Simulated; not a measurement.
**The first electron to leave U⁹⁺**

Aim: remove one electron from each of the outer sub-shells of U⁹⁺ ([Hg] 6p3) in turn, let the ion relax, and find the cheapest removal. The parent's configuration is the lowest that an earlier search found at this level.

Program: a radial shooting solver on a logarithmic mesh, Libxc functionals. Level of theory: scalar-relativistic Kohn-Sham, PBEsol, spin-polarised, spherical densities, finite nucleus; open shells are filled with parallel spins first. These are calculated values, not measurements, unless marked.

7 further runs of the same task are left out: 1 that didn't finish, 6 set aside as unsound or not needed.

### Step 1. The system

- element: uranium (Z = 92)
- charge: +9
- electrons: 83
- configuration: [Hg] 6p3
- nuclear rms radius: 5.8571 fm

Outer shells as boxes (Hund's rule):

U⁹⁺
```
[Hg] core
6p [↑ ][↑ ][↑ ]
```

In the logs a row gives level, spin channel, occupation and eigenvalue; Etot, Ekin, Encl (electron-nucleus), Eh (Hartree) and Exc are energies, all in hartree; err is the last residual, it the number of iterations.

### Step 2. The parent, U⁹⁺

From an earlier run at this level the parent has E = -27936.292578 hartree and these outer levels (eV):

```csv
level,occupation,energy (eV)
5p up,3,-331.77
5p down,3,-331.29
5d up,5,-221.78
5d down,5,-221.00
6s up,1,-160.20
6s down,1,-156.96
6p up,3,-129.28
6p down,0,-125.58
```

### Step 3. Remove 6p: [Hg] 6p2

The run's settings:

```text
Z 92
configuration [Hg] 6p2
relativity scalar-relativistic
functional pbe_sol,pbe_sol
spin polarised
nucleus finite rms 5.8571 fm
c 137.035999084
```

Standard output:

```text
1s      1   1.0000       -4263.99475153
2s      1   1.0000        -801.77369074
2p      1   3.0000        -667.65053645
3s      1   1.0000        -206.49112630
3p      1   3.0000        -169.23285278
3d      1   5.0000        -136.76158248
4s      1   1.0000         -56.58908685
4p      1   3.0000         -44.40278652
4d      1   5.0000         -32.09851077
4f      1   7.0000         -19.06062755
5s      1   1.0000         -16.64572291
5p      1   3.0000         -12.83528915
5d      1   5.0000          -8.78147964
6s      1   1.0000          -6.44250582
6p      1   2.0000          -5.27104572
1s      2   1.0000       -4263.98989864
2s      2   1.0000        -801.77124477
2p      2   3.0000        -667.64681181
3s      2   1.0000        -206.48809654
3p      2   3.0000        -169.22951394
3d      2   5.0000        -136.75843186
4s      2   1.0000         -56.58437219
4p      2   3.0000         -44.39777131
4d      2   5.0000         -32.09304367
4f      2   7.0000         -19.05498206
5s      2   1.0000         -16.63376087
5p      2   3.0000         -12.82238369
5d      2   5.0000          -8.76040495
6s      2   1.0000          -6.35352399
6p      2   0.0000          -5.16936266
Etot -27931.285144131278
Ekin 32802.53378474881
Encl -70229.4528876668
Eh 9955.24887604047
Exc -459.6149172537566
err 8.42854581600057e-09
it 14
```

E − E(parent) = 136.26 eV.

### Step 4. Remove 6s: [Xe] 4f14 5d10 6s1 6p3

Input: that of step 3 with these lines changed.

```diff
@@ -1,3 +1,3 @@
 Z 92
-configuration [Hg] 6p2
+configuration [Xe] 4f14 5d10 6s1 6p3
 relativity scalar-relativistic
```

Standard output:

```text
1s      1   1.0000       -4264.06247847
2s      1   1.0000        -801.83920435
2p      1   3.0000        -667.71581632
3s      1   1.0000        -206.55831394
3p      1   3.0000        -169.30003698
3d      1   5.0000        -136.82862705
4s      1   1.0000         -56.65727500
4p      1   3.0000         -44.47102018
4d      1   5.0000         -32.16690091
4f      1   7.0000         -19.12914290
5s      1   1.0000         -16.71449250
5p      1   3.0000         -12.90324145
5d      1   5.0000          -8.84979472
6s      1   1.0000          -6.51347344
6p      1   3.0000          -5.33570392
1s      2   1.0000       -4264.05147029
2s      2   1.0000        -801.83350160
2p      2   3.0000        -667.70826923
3s      2   1.0000        -206.55163835
3p      2   3.0000        -169.29289860
3d      2   5.0000        -136.82187193
4s      2   1.0000         -56.64700288
4p      2   3.0000         -44.45994906
4d      2   5.0000         -32.15476606
4f      2   7.0000         -19.11668270
5s      2   1.0000         -16.68877741
5p      2   3.0000         -12.87349041
5d      2   5.0000          -8.80019751
6s      2   0.0000          -6.33431016
6p      2   0.0000          -5.14079830
Etot -27930.24490436131
Ekin 32800.71536058628
Encl -70221.43676214565
Eh 9950.124592611497
Exc -459.64809541343664
err 8.885246402265137e-09
it 14
```

E − E(parent) = 164.57 eV.

### Step 5. Remove 5d: [Xe] 4f14 5d9 6s2 6p3

The run's settings:

```text
Z 92
configuration [Xe] 4f14 5d9 6s2 6p3
relativity scalar-relativistic
functional pbe_sol,pbe_sol
spin polarised
nucleus finite rms 5.8571 fm
c 137.035999084
```

Standard output:

```text
1s      1   1.0000       -4264.36173687
2s      1   1.0000        -802.16126145
2p      1   3.0000        -668.03765028
3s      1   1.0000        -206.86138053
3p      1   3.0000        -169.60272188
3d      1   5.0000        -137.13602897
4s      1   1.0000         -56.94360978
4p      1   3.0000         -44.75477691
4d      1   5.0000         -32.45022905
4f      1   7.0000         -19.41195404
5s      1   1.0000         -16.96153617
5p      1   3.0000         -13.13053580
5d      1   5.0000          -9.04456252
6s      1   1.0000          -6.59016249
6p      1   3.0000          -5.39152896
1s      2   1.0000       -4264.35397986
2s      2   1.0000        -802.14942408
2p      2   3.0000        -668.02490457
3s      2   1.0000        -206.85278436
3p      2   3.0000        -169.59335686
3d      2   5.0000        -137.12484703
4s      2   1.0000         -56.92871474
4p      2   3.0000         -44.73978212
4d      2   5.0000         -32.43331470
4f      2   7.0000         -19.39405749
5s      2   1.0000         -16.90897085
5p      2   3.0000         -13.07289127
5d      2   4.0000          -8.97601315
6s      2   1.0000          -6.44942939
6p      2   0.0000          -5.23973143
Etot -27927.7512126873
Ekin 32799.43927009439
Encl -70196.62488596016
Eh 9928.52018510126
Exc -459.0857819227941
err 8.171146662254314e-09
it 14
```

E − E(parent) = 232.42 eV.

### Step 6. Remove 5p: [Kr] 4d10 4f14 5s2 5p5 5d10 6s2 6p3

The run's settings:

```text
Z 92
configuration [Kr] 4d10 4f14 5s2 5p5 5d10 6s2 6p3
relativity scalar-relativistic
functional pbe_sol,pbe_sol
spin polarised
nucleus finite rms 5.8571 fm
c 137.035999084
```

Standard output:

```text
1s      1   1.0000       -4264.52849081
2s      1   1.0000        -802.26937330
2p      1   3.0000        -668.14992272
3s      1   1.0000        -206.96577423
3p      1   3.0000        -169.70758181
3d      1   5.0000        -137.23675155
4s      1   1.0000         -57.04494308
4p      1   3.0000         -44.85561734
4d      1   5.0000         -32.54933870
4f      1   7.0000         -19.51061301
5s      1   1.0000         -17.03151143
5p      1   3.0000         -13.18863005
5d      1   5.0000          -9.08822115
6s      1   1.0000          -6.60248760
6p      1   3.0000          -5.40094321
1s      2   1.0000       -4264.51097861
2s      2   1.0000        -802.25980795
2p      2   3.0000        -668.13588380
3s      2   1.0000        -206.95450617
3p      2   3.0000        -169.69520140
3d      2   5.0000        -137.22484011
4s      2   1.0000         -57.02705120
4p      2   3.0000         -44.83683870
4d      2   5.0000         -32.52863002
4f      2   7.0000         -19.48857635
5s      2   1.0000         -16.96810381
5p      2   2.0000         -13.12478316
5d      2   5.0000          -9.01990021
6s      2   1.0000          -6.46964372
6p      2   0.0000          -5.25409983
Etot -27923.657810260982
Ekin 32794.3971351515
Encl -70180.55318687976
Eh 9921.398064025318
Exc -458.8998225580451
err 8.547733254135992e-09
it 14
```

E − E(parent) = 343.81 eV.

### Step 7. Results

```
     case                  final configuration  Δ-SCF (eV)  −ε of the level emptied (eV)
remove 6p                             [Hg] 6p2      136.26                        129.28
remove 6s               [Xe] 4f14 5d10 6s1 6p3      164.57                        156.96
remove 5d                [Xe] 4f14 5d9 6s2 6p3      232.42                        221.00
remove 5p  [Kr] 4d10 4f14 5s2 5p5 5d10 6s2 6p3      343.81                        331.29
```

What this shows: Removal from 6p costs least (136.26 eV), ahead of 6s (164.57 eV). 6p is also the highest occupied level of the parent. NIST lists 129 eV (theoretical), between the same two configurations. Open shells are spherical and high-spin; term and fine-structure splittings are not resolved. Spin-orbit splitting is averaged out at the scalar-relativistic level.

Cost: 5 timed runs behind this took 0.31 s of wall time each, on one thread (processor not recorded).
